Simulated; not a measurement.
# SiC (Moissanite): a point defect seen from the nuclei (Sr on a C site), part 3 of 3

How do the nuclei near a point defect see it? The defect is Sr on a C site in SiC (Moissanite) (cell charge -1), first unrelaxed. The cell is a supercell built from an entry of the Crystallography Open Database (COD). Planned: a single point, then a relaxation, then a check of xc.

DFT, PBE, plane-wave PAW, default files, scalar-relativistic, as far as a step names no other. Earlier steps stand in the parts before.

## Step 4: A check on settings: hamiltonian.xc = rpbe

Contents of input.yaml:

```yaml
crystal:
  lattice:
    - [6.152, 0.0, 0.0]
    - [-3.076, 5.327788284, 0.0]
    - [0.0, 0.0, 10.096]
  atoms:
    - { symbol: Si, position: [0.1666666666, 0.3333333334, 0.0] }
    - { symbol: Si, position: [0.1666666666, 0.3333333334, 0.5] }
    - { symbol: Si, position: [0.1666666666, 0.8333333334, 0.0] }
    - { symbol: Si, position: [0.1666666666, 0.8333333334, 0.5] }
    - { symbol: Si, position: [0.6666666666, 0.3333333334, 0.0] }
    - { symbol: Si, position: [0.6666666666, 0.3333333334, 0.5] }
    - { symbol: Si, position: [0.6666666666, 0.8333333334, 0.0] }
    - { symbol: Si, position: [0.6666666666, 0.8333333334, 0.5] }
    - { symbol: Si, position: [0.3333333334, 0.1666666666, 0.25] }
    - { symbol: Si, position: [0.3333333334, 0.1666666666, 0.75] }
    - { symbol: Si, position: [0.3333333334, 0.6666666666, 0.25] }
    - { symbol: Si, position: [0.3333333334, 0.6666666666, 0.75] }
    - { symbol: Si, position: [0.8333333334, 0.1666666666, 0.25] }
    - { symbol: Si, position: [0.8333333334, 0.1666666666, 0.75] }
    - { symbol: Si, position: [0.8333333334, 0.6666666666, 0.25] }
    - { symbol: Si, position: [0.8333333334, 0.6666666666, 0.75] }
    - { symbol: Sr, position: [0.1666666666, 0.3333333334, 0.1925], spin: 1.0 }
    - { symbol: C, position: [0.1666666666, 0.3333333334, 0.6925] }
    - { symbol: C, position: [0.1666666666, 0.8333333334, 0.1925] }
    - { symbol: C, position: [0.1666666666, 0.8333333334, 0.6925] }
    - { symbol: C, position: [0.6666666666, 0.3333333334, 0.1925] }
    - { symbol: C, position: [0.6666666666, 0.3333333334, 0.6925] }
    - { symbol: C, position: [0.6666666666, 0.8333333334, 0.1925] }
    - { symbol: C, position: [0.6666666666, 0.8333333334, 0.6925] }
    - { symbol: C, position: [0.3333333334, 0.1666666666, 0.4425] }
    - { symbol: C, position: [0.3333333334, 0.1666666666, 0.9425] }
    - { symbol: C, position: [0.3333333334, 0.6666666666, 0.4425] }
    - { symbol: C, position: [0.3333333334, 0.6666666666, 0.9425] }
    - { symbol: C, position: [0.8333333334, 0.1666666666, 0.4425] }
    - { symbol: C, position: [0.8333333334, 0.1666666666, 0.9425] }
    - { symbol: C, position: [0.8333333334, 0.6666666666, 0.4425] }
    - { symbol: C, position: [0.8333333334, 0.6666666666, 0.9425] }
magnetization:
  spin_polarized: true
total_charge: -1
kpoints:
  mp_grid: { grid: [4, 4, 2] }
scf:
  occupations: { method: fermi_dirac, width: 0.01 }
hamiltonian:
  xc: rpbe
  pseudopotentials: { kind: paw }
output:
  forces: true
  stress: true
  populations: true
  efg: { quadrupole_moments_barn: { Sr: 0.305 }, contact_densities: true }
```

Started as:

```
$ dft run input.yaml --threads 1 --pin off --max-ram 3072MiB --backend cpu --events-out ev --progress --plain --runs-dir out
```

The log of the run:

```text
Warning: RAYON_NUM_THREADS=1 ignored (pool sized by the plan → 1); use --threads N
Sr: output.efg is read without spin–orbit coupling, which moves field gradients at and beside such atoms by some per cent and up to a factor of two; PAW files take it under magnetization.noncollinear and magnetization.spin_orbit
Engine: dft, x86_64-unknown-linux-gnu
Pseudopotentials: kind: paw
Pseudopotential: Si, paw, valence charge 4, recommended cutoff 420 eV (normal), Si.paw
Pseudopotential: Sr, paw, valence charge 10, recommended cutoff 420 eV (normal), Sr.paw
Pseudopotential: C, paw, valence charge 4, recommended cutoff 420 eV (normal), C.paw
Functional definition: RPBE
  parameter kappa = 0.804
  parameter beta = 0.06672455060314922
  exchange = rpbe_x(kappa = kappa, mu = beta*pi^2/3)
  correlation = pbe_c(beta = beta)
Crystal: 32 atoms, lattice volume = 330.912 Å³
Basis set: ecut = 420 eV, 6459 PW (Γ), exchange–correlation on 90×90×144 points (8 copies of the dense FFT grid, shifted against one another)
Bands: 100, of which v1, the nominal top of the filled ones, is band 68 counted from 1 (67 counted from 0)
Symmetry: 6 space group operations
Space group: P3m1 (ITA 156), of the structure as read, at distance tolerance 6.9e-5 Å
Magnetic group: BNS 156.49 (UNI 1279), of the structure as read, at distance tolerance 6.9e-5 Å
k-points: 8 of 32 (time reversal used)
Non-local potential: Si, projectors of the file, l = 0: 2, l = 1: 2, l = 2: 2
Non-local potential: Sr, projectors of the file, l = 0: 3, l = 1: 2, l = 2: 2
Non-local potential: C, projectors of the file, l = 0: 2, l = 1: 2, l = 2: 1
PAW form: soft (Blöchl's): semilocal exchange-correlation on the pseudo side does not see the compensation charge
PAW frozen core: Si, regenerated for the run's functional, and the local potential with it (the file was generated under x = pbe(κ = 0.804, μ = 0.2195149727645171), c = pbe(β = 0.06672455060314922))
PAW frozen core: Sr, regenerated for the run's functional, and the local potential with it (the file was generated under x = pbe(κ = 0.804, μ = 0.2195149727645171), c = pbe(β = 0.06672455060314922))
PAW frozen core: C, regenerated for the run's functional, and the local potential with it (the file was generated under x = pbe(κ = 0.804, μ = 0.2195149727645171), c = pbe(β = 0.06672455060314922))
PAW one-centre angular grid: Si, 110 points (default); XC on 64 Gauss nodes
PAW one-centre angular grid: Sr, 110 points (default); XC on 64 Gauss nodes
PAW one-centre angular grid: C, 110 points (default); XC on 64 Gauss nodes
Initial density: superposition of atomic densities (chi_scale 0.1, normalization cell, long waves kept (reshape's long-wave potential 0.73 eV rms))
Starting moments: Σ|m| = 1 μB on 1 of 32 sites
Initial wavefunctions: pseudopotential atomic-orbital guess
Functional: x = rpbe, c = pbe(β = 0.06672455060314922)
SCF iter   1: F=—  HF=-17557.729974 eV  |F-HF|=—  |Δ(HF+E_count)|=         —  Δρ=7.57e-2 (↑6.89e-2 ↓7.57e-2)  dr2=2.47e2  dr2_m=2.08e-1  M=0.228 μB ∫|m|=0.286 μB  β_m=0.30  ethr=3.10e-3  ⟨swp⟩=8.4  Hψ=9194  notcnv=0  defer=162
preconditioner: auto → Kerker (q_TF=auto, 2.350 Å⁻¹)  [metal: Δε(μ)=0.008 eV  Ē_g=11.780 eV  σ=0.010 eV  W_gap=0.20  n_scr=66 (ndim 8)  ℏωp=23.0 eV  f_vac=0.000  D(μ)=13.95/eV (n_scr^D=122)]
spin=Collinear: Kerker preconditioning applied to the charge; magnetization (m = ρ↑ − ρ↓) channel mixes plain (no charge-response kernel on spin).
SCF iter   2: F=—  HF=-17536.198169 eV  |F-HF|=—  |Δ(HF+E_count)|=    2.15e1  Δρ=4.80e-2 (↑4.74e-2 ↓4.80e-2)  dr2=8.98e1  dr2_m=7.18e-2  M=0.734 μB ∫|m|=0.751 μB  β_m=0.30  ethr=3.10e-3  ⟨swp⟩=3.0  Hψ=3128  notcnv=0  defer=410
SCF iter   3: F=—  HF=-17521.123640 eV  |F-HF|=—  |Δ(HF+E_count)|=    1.51e1  Δρ=1.81e-2 (↑1.81e-2 ↓1.73e-2)  dr2=1.85e1  dr2_m=5.11e-2  M=0.533 μB ∫|m|=0.553 μB  β_m=0.30  ethr=3.10e-3  ⟨swp⟩=3.8  Hψ=3230  notcnv=0  defer=414
[... 9 lines left out ...]
spin-set hold released at iteration 11 (site moments contracting): the magnetisation degrees of freedom join the quasi-Newton model from the next iteration; the mixer history was flushed
[... 3 lines left out ...]
SCF iter  15: F=—  HF=-17518.276995 eV  |F-HF|=—  |Δ(HF+E_count)|=   8.11e-4  Δρ=6.36e-6 (↑6.36e-6 ↓6.02e-6)  dr2=1.33e-6  dr2_m=1.57e-8  M=3.500 μB ∫|m|=3.520 μB  β_m=0.96  ethr=1.73e-8  ⟨swp⟩=2.0  Hψ=2512  notcnv=0  defer=401
SCF iter  16: F=—  HF=-17518.276995 eV  |F-HF|=—  |Δ(HF+E_count)|=   3.31e-8  Δρ=2.59e-6 (↑1.99e-6 ↓2.59e-6)  dr2=3.59e-7  dr2_m=1.98e-9  M=3.500 μB ∫|m|=3.520 μB  β_m=0.98  ethr=9.87e-10  ⟨swp⟩=2.4  Hψ=2187  notcnv=0  defer=401
SCF iter  17: F=-17518.276995 eV  HF=-17518.276995 eV  |F-HF|=6.38e-8  |Δ(HF+E_count)|=   2.79e-8  Δρ=8.96e-7 (↑8.91e-7 ↓8.96e-7)  dr2=7.41e-8  dr2_m=7.75e-11  M=3.500 μB ∫|m|=3.520 μB  ethr=7.41e-11  ⟨swp⟩=15.7  Hψ=10775  notcnv=0
SCF 1 converged in 17 iterations: F = -17518.276995 eV  dr2 = 7.41e-8
SCF converged after 17 iterations
Magnetization: 3.5000 μB (69.2500 up, 65.7500 down)
Absolute magnetization: 3.5206 μB (∫|ρ↑−ρ↓|, with the PAW one-centre terms)
Spin contamination: 0.0216 ħ² per cell (⟨S²⟩ above its minimum at these occupations)
Per-site moments (μB) at R_I (Å): [(0.14869142805528235, 0.7707161307848719), (0.00365927430460242, 0.7707161307848719), (0.0032611068060038563, 0.7707161307848718), (0.006879067692933614, 0.7707161307848718), (0.0032611068060038936, 0.7707161307848719), (0.006879067692933596, 0.7707161307848719), (0.0032611068060038177, 0.7707161307848718), (0.0068790676929336055, 0.7707161307848718), (0.07607903474411319, 0.7707161307848718), (0.009754758777696201, 0.7707161307848718), (0.07607903474411316, 0.7707161307848719), (0.009754758777696246, 0.7707161307848719), (0.07607903474411318, 0.7707161307848718), (0.009754758777696182, 0.7707161307848718), (0.002529302274036538, 0.7707161307848719), (0.0013247965031672425, 0.7707161307848719), (0.31318179006308045, 0.7707161307848719), (0.0015521211369880798, 0.7707161307848719), (0.04078469285195276, 0.7707161307848718), (0.014077366036701268, 0.7707161307848718), (0.040784692851952874, 0.7707161307848719), (0.014077366036701318, 0.7707161307848719), (0.040784692851952756, 0.7707161307848718), (0.01407736603670129, 0.7707161307848718), (0.05003802679642435, 0.7707161307848718), (0.05152552739305745, 0.7707161307848718), (0.050038026796424336, 0.7707161307848719), (0.05152552739305736, 0.7707161307848719), (0.050038026796424294, 0.7707161307848718), (0.05152552739305737, 0.7707161307848718), (0.002777407143501241, 0.7707161307848719), (0.0008956634801896031, 0.7707161307848719)]
Free energy (F): -17518.276995 eV
Harris-Foulkes:  -17518.276995 eV  (|F-HF|=6.38e-8)
Internal energy: -17518.276899 eV  (E = F + TS)
E sigma→0 (E₀):  -17518.276947 eV
Entropy (-TS):   -0.000096 eV (-0.003 meV/atom)
Fermi energy:    12.577738 eV
--- Per-component energies (eV) ---
[... 16 lines left out ...]
--- Forces (eV/Å), atoms counted from 1 ---
  atom   1  Si     0.00000000    -0.00000000   -11.40734557
  atom   2  Si     0.00000000    -0.00000000     0.35957082
  atom   3  Si     0.00375283     0.00216670     1.20260551
  atom   4  Si     0.22137046     0.12780830     0.52015274
  atom   5  Si     0.00000000    -0.00433340     1.20260551
  atom   6  Si    -0.00000000    -0.25561659     0.52015274
[... 26 lines left out ...]
  max |Σ_I F_I| component: 1.84e-4 eV/Å
--- Stress (GPa, compression-positive) ---
       27.354368       0.000000       0.000000
        0.000000      27.354368      -0.000000
        0.000000      -0.000000      18.746031
  P = ⅓ Tr σ = 24.4849 GPa (244.849 kbar)
--- PAW observables at the nuclei: V_zz in 10²¹ V/m², potentials from the cell's mean, atoms counted from 1 ---
  atom   1  Si V_zz =    +3.348525   η = 0.0000   by run symmetry: allowed
            electrostatic potential = -1363.543302 V   contact ρ = 12824.512151 e/Å³   contact ρ_s (e/Å³): all electrons +4.042411, valence +4.059085
  atom   2  Si V_zz =    +1.808057   η = 0.0000   by run symmetry: allowed
            electrostatic potential = -1362.712595 V   contact ρ = 12820.608322 e/Å³   contact ρ_s (e/Å³): all electrons +0.249093, valence +0.249781
  atom   3  Si V_zz =    +1.417464   η = 0.1865   by run symmetry: allowed
            electrostatic potential = -1362.763567 V   contact ρ = 12820.776804 e/Å³   contact ρ_s (e/Å³): all electrons +0.173425, valence +0.174085
  atom   4  Si V_zz =    +1.873340   η = 0.1454   by run symmetry: allowed
            electrostatic potential = -1362.718340 V   contact ρ = 12820.597725 e/Å³   contact ρ_s (e/Å³): all electrons +0.183913, valence +0.185216
  atom   5  Si V_zz =    +1.417464   η = 0.1865   by run symmetry: allowed
            electrostatic potential = -1362.763567 V   contact ρ = 12820.776805 e/Å³   contact ρ_s (e/Å³): all electrons +0.173425, valence +0.174085
  atom   6  Si V_zz =    +1.873340   η = 0.1454   by run symmetry: allowed
            electrostatic potential = -1362.718340 V   contact ρ = 12820.597725 e/Å³   contact ρ_s (e/Å³): all electrons +0.183913, valence +0.185216
  atom   7  Si V_zz =    +1.417464   η = 0.1865   by run symmetry: allowed
            electrostatic potential = -1362.763567 V   contact ρ = 12820.776804 e/Å³   contact ρ_s (e/Å³): all electrons +0.173425, valence +0.174085
  atom   8  Si V_zz =    +1.873340   η = 0.1454   by run symmetry: allowed
            electrostatic potential = -1362.718340 V   contact ρ = 12820.597725 e/Å³   contact ρ_s (e/Å³): all electrons +0.183913, valence +0.185216
  atom   9  Si V_zz =    +3.210249   η = 0.9255   by run symmetry: allowed
            electrostatic potential = -1363.849510 V   contact ρ = 12826.217637 e/Å³   contact ρ_s (e/Å³): all electrons +1.646265, valence +1.659377
  atom  10  Si V_zz =    +1.536476   η = 0.0349   by run symmetry: allowed
            electrostatic potential = -1362.596954 V   contact ρ = 12820.641252 e/Å³   contact ρ_s (e/Å³): all electrons +0.342517, valence +0.343824
  atom  11  Si V_zz =    +3.210249   η = 0.9255   by run symmetry: allowed
            electrostatic potential = -1363.849510 V   contact ρ = 12826.217638 e/Å³   contact ρ_s (e/Å³): all electrons +1.646264, valence +1.659377
  atom  12  Si V_zz =    +1.536476   η = 0.0349   by run symmetry: allowed
            electrostatic potential = -1362.596954 V   contact ρ = 12820.641252 e/Å³   contact ρ_s (e/Å³): all electrons +0.342516, valence +0.343824
  atom  13  Si V_zz =    +3.210249   η = 0.9255   by run symmetry: allowed
            electrostatic potential = -1363.849510 V   contact ρ = 12826.217637 e/Å³   contact ρ_s (e/Å³): all electrons +1.646265, valence +1.659377
  atom  14  Si V_zz =    +1.536476   η = 0.0349   by run symmetry: allowed
            electrostatic potential = -1362.596954 V   contact ρ = 12820.641252 e/Å³   contact ρ_s (e/Å³): all electrons +0.342517, valence +0.343824
  atom  15  Si V_zz =    +1.589830   η = 0.0000   by run symmetry: allowed
            electrostatic potential = -1362.928750 V   contact ρ = 12821.154036 e/Å³   contact ρ_s (e/Å³): all electrons +0.228138, valence +0.228036
  atom  16  Si V_zz =    +1.525332   η = 0.0000   by run symmetry: allowed
            electrostatic potential = -1362.615171 V   contact ρ = 12820.559047 e/Å³   contact ρ_s (e/Å³): all electrons +0.003617, valence +0.004158
  atom  17  Sr V_zz =    +1.201349   η = 0.0000   by run symmetry: allowed   C_q = +8.8598 MHz
            electrostatic potential = -5513.612027 V   contact ρ = 401285.956380 e/Å³   contact ρ_s (e/Å³): all electrons +16.091929, valence +15.982517
  atom  18  C  V_zz =    +0.069841   η = 0.0000   by run symmetry: allowed
            electrostatic potential = -419.259547 V   contact ρ = 869.372764 e/Å³   contact ρ_s (e/Å³): all electrons +0.029501, valence +0.029604
  atom  19  C  V_zz =    +1.186364   η = 0.4157   by run symmetry: allowed
            electrostatic potential = -419.480795 V   contact ρ = 870.331457 e/Å³   contact ρ_s (e/Å³): all electrons +0.333229, valence +0.361563
  atom  20  C  V_zz =    +0.188495   η = 0.2328   by run symmetry: allowed
            electrostatic potential = -419.239854 V   contact ρ = 869.406609 e/Å³   contact ρ_s (e/Å³): all electrons +0.133513, valence +0.142187
  atom  21  C  V_zz =    +1.186364   η = 0.4157   by run symmetry: allowed
            electrostatic potential = -419.480795 V   contact ρ = 870.331457 e/Å³   contact ρ_s (e/Å³): all electrons +0.333229, valence +0.361563
  atom  22  C  V_zz =    +0.188495   η = 0.2328   by run symmetry: allowed
            electrostatic potential = -419.239854 V   contact ρ = 869.406609 e/Å³   contact ρ_s (e/Å³): all electrons +0.133513, valence +0.142187
  atom  23  C  V_zz =    +1.186364   η = 0.4157   by run symmetry: allowed
            electrostatic potential = -419.480795 V   contact ρ = 870.331457 e/Å³   contact ρ_s (e/Å³): all electrons +0.333229, valence +0.361563
  atom  24  C  V_zz =    +0.188495   η = 0.2328   by run symmetry: allowed
            electrostatic potential = -419.239854 V   contact ρ = 869.406609 e/Å³   contact ρ_s (e/Å³): all electrons +0.133513, valence +0.142187
  atom  25  C  V_zz =    +0.531832   η = 0.0939   by run symmetry: allowed
            electrostatic potential = -419.316951 V   contact ρ = 869.668470 e/Å³   contact ρ_s (e/Å³): all electrons +0.463866, valence +0.496069
  atom  26  C  V_zz =    +0.631338   η = 0.1338   by run symmetry: allowed
            electrostatic potential = -419.358401 V   contact ρ = 869.651241 e/Å³   contact ρ_s (e/Å³): all electrons +0.502247, valence +0.533499
  atom  27  C  V_zz =    +0.531832   η = 0.0939   by run symmetry: allowed
            electrostatic potential = -419.316951 V   contact ρ = 869.668470 e/Å³   contact ρ_s (e/Å³): all electrons +0.463866, valence +0.496069
  atom  28  C  V_zz =    +0.631338   η = 0.1338   by run symmetry: allowed
            electrostatic potential = -419.358401 V   contact ρ = 869.651241 e/Å³   contact ρ_s (e/Å³): all electrons +0.502247, valence +0.533499
  atom  29  C  V_zz =    +0.531832   η = 0.0939   by run symmetry: allowed
            electrostatic potential = -419.316951 V   contact ρ = 869.668470 e/Å³   contact ρ_s (e/Å³): all electrons +0.463866, valence +0.496069
  atom  30  C  V_zz =    +0.631338   η = 0.1338   by run symmetry: allowed
            electrostatic potential = -419.358401 V   contact ρ = 869.651241 e/Å³   contact ρ_s (e/Å³): all electrons +0.502247, valence +0.533499
  atom  31  C  V_zz =    +0.167130   η = 0.0000   by run symmetry: allowed
            electrostatic potential = -419.354955 V   contact ρ = 869.349585 e/Å³   contact ρ_s (e/Å³): all electrons +0.031911, valence +0.033327
  atom  32  C  V_zz =    +0.258753   η = 0.0000   by run symmetry: allowed
            electrostatic potential = -419.331382 V   contact ρ = 869.342231 e/Å³   contact ρ_s (e/Å³): all electrons +0.016780, valence +0.016938
--- Band table (eV; the first three rows and the last of 16) ---
[... 4 lines left out ...]
--- Löwdin populations: 32 sites ---
  site symbol       q [e]    m [muB]
[... 32 lines left out ...]
  spilling = 0.025065 (of n_electrons = 135.000000)
```

It took 49 s on 1 thread of Intel Xeon 6975P-C (Granite Rapids), shared host; peak memory 0.92 GiB.

State: no gap over 0.1 eV on the mesh, largest force 15.234 eV/Å, pressure 24.5 GPa, net moment 3.50 μB.

Against step 2 (V_zz in 10²¹ V/m²; 11 of 16 rows, with the four largest changes of size):

```
site       atoms  V_zz, PBE  V_zz, xc rpbe  η, PBE  η, xc rpbe  m, PBE (μB)  m, xc rpbe (μB)
  Sr          17       1.25           1.20    0.00        0.00         0.31             0.31
 Si9   9, 11, 13       3.21           3.21    0.92        0.93         0.08             0.08
 Si1           1       3.37           3.35    0.00        0.00         0.15             0.15
 C19  19, 21, 23       1.19           1.19    0.41        0.42         0.04             0.04
 C25  25, 27, 29       0.53           0.53    0.09        0.09         0.05             0.05
 C26  26, 28, 30       0.63           0.63    0.13        0.13         0.05             0.05
 Si2           2       1.81           1.81    0.00        0.00         0.00             0.00
Si15          15       1.59           1.59    0.00        0.00         0.00             0.00
 Si3     3, 5, 7       1.42           1.42    0.18        0.19         0.00             0.00
 Si4     4, 6, 8       1.87           1.87    0.15        0.15         0.01             0.01
 C18          18      0.064          0.070    0.00        0.00         0.00             0.00
```

The sizes of the gradients above 0.15 moved by 0.3 % in the median, 4 % at the site that moves most (small gradients counted from 0.15; Sr, 1.25 to 1.20).

## Step 5: Simulated spectra, from step 3

⁸⁷Sr (I = 9/2, Q = 305.0 mb) at 35.2 T, Larmor frequency 65.2 MHz. Second-order quadrupolar shifts of the central transition; chemical shifts are not computed, so all sites share one zero.

```
site  count  C_Q (MHz)     η  ν_Q (MHz)  δ_QIS (ppm)
  Sr      1      -41.1  0.00       1.71       -552.5
```

⁸⁷Sr central transition, static powder:

kHz, intensity and a bar:
```
   -127.2         25 ###
   -111.7        100 ##############################
    -96.2         53 #############
    -80.6         42 #########
    -65.1         37 #######
    -49.6         34 ######
    -34.0         33 ######
    -18.5         32 #####
     -2.9         30 #####
     12.6         26 ###
     28.1         30 ####
     43.7         37 #######
     59.2         71 ###################
     74.7         17
```

## Step 6: What came out

The summary covers parts 1 to 3.

| quantity | value |
| --- | --- |
| state (step 3) | no gap over 0.1 eV on the mesh, largest force 0.032 eV/Å, pressure 15.7 GPa |
| V_zz by site, step 3 (10²¹ V/m²) | Sr -5.57, Si1 2.50, Si9 -3.66, C26 0.92, C19 -0.91, Si3 -0.35, Si15 0.40, Si2 5.64, … |
| largest C_Q in size, step 3 | 41.1 MHz, ⁸⁷Sr at Sr |
| step 3 (ions relaxed) against step 2 | 58 % in the median, over a factor of two at the site that moves most (small gradients counted from 0.15; Sr, 1.25 to -5.57), with a change of sign at Sr, Si9, C19 and others |
| step 4 (hamiltonian.xc = rpbe) against step 2, before relaxation | 0.3 % in the median, 4 % at the site that moves most (small gradients counted from 0.15; Sr, 1.25 to 1.20) |

The largest gradient sits at Si2 (4 C at 1.86–1.97 Å). The cell ends without a spin moment. The relaxation kept the symmetry P3m1, so a distorted place of lower energy may have been missed. With states at the Fermi level, this mesh doesn't settle the gradients near the defect. Moves of at most 1.11 Å on relaxation changed gradients by over a factor of two in size at the worst site (58 % in the median) (gradients over 0.15 counted), so at some sites the starting positions were a poor guide. At 35.2 T the ⁸⁷Sr line of the largest coupling listed spans about 190 kHz, too broad for magic-angle spinning to narrow; it calls for wide-line methods. The defect repeats with the cell of 32 atoms, so it feels its images: sites between two images don't show the values beside a lone defect, and zeros or small values of η there can come from the images' arrangement. C and Si carry a gradient in the pure host already, so the values there aren't the defect's effect alone. The relaxation keeps the site symmetry 3m of the start, so the impurity can move only along its axis; a distortion that would localise the carrier isn't explored. A uniform background compensates the cell's charge. The defect cell has no gap above 0.1 eV on its mesh, so the values hang on the smearing and the k-mesh. The cell keeps the host's lattice, where the PBE pressure is 16 GPa (in a charged cell this depends on the convention for the mean potential). The start moments die out, and the run ends without spin. The program warns that gradients near heavy atoms lack spin–orbit coupling.
